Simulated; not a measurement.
The system is KP2Ru2.

```xyz
5
Lattice="-2.0115 2.0115 6.2468 2.0115 -2.0115 6.2468 2.0115 2.0115 -6.2468" Properties=species:S:1:pos:R:3 pbc="T T T"
Ru    2.0115    0.0000    3.1234
Ru    0.0000    2.0115    3.1234
K     0.0000    0.0000    0.0000
P     0.0000    0.0000    8.2617
P     0.0000    0.0000    4.2318
```

The cell is a database's computed one.

```yaml
Program: an electronic-structure code
Task: relaxation of cell and atoms
Functional: PBEsol
Potentials_or_basis: built-in PAW
Cutoff: "420 eV (not typed: the program's choice for these potentials)"
k_mesh: 9 × 9 × 9
Occupations: fermi-dirac, width 0.05 eV
Spin: no spin polarisation
```

At the start: volume 20.22 Å³/atom.

Q: Where does the relaxation end?

A: It ends after 5 steps and the volume is 19.52 Å³/atom (-3.5 %); space group I4/mmm (No. 139, to 0.05 Å).

Step by step:
```csv
step,energy change (eV),largest force (eV/Å),volume (Å³)
1,0.0000,0.0140,101.11
2,-0.0123,0.0198,98.82
3,-0.0149,0.0032,97.89
4,-0.0153,0.0026,97.61
5,-0.0148,0.0024,97.61
```

Final structure:
```xyz
5
Lattice="-2.0005 2.0005 6.0976 2.0005 -2.0005 6.0976 2.0005 2.0005 -6.0976" Properties=species:S:1:pos:R:3 pbc="T T T"
Ru    2.0005    0.0000    3.0488
Ru    0.0000    2.0005    3.0488
K     0.0000    0.0000    0.0000
P     0.0000    0.0000    8.0258
P     0.0000    0.0000    4.1693
```

Caveat: the plane-wave basis is chosen anew once the cell has moved, so the energies of steps on either side of that aren't comparable; the PAW data sets come from PBE, with cores solved anew for the run's functional, which leaves a small shift of forces and pressure.

A run of the PBEsol cell relaxation behind this (5 atoms in its input) took 50 s of wall time on one thread of Intel Xeon at 2.3 GHz, with a peak memory of 0.55 GiB. Launch command: `dft run input.yaml --threads 1 --pin off --max-ram 3584MiB --backend cpu --events-out ev --progress --plain --runs-dir out`. The host was shared with other jobs. The program was a development build.
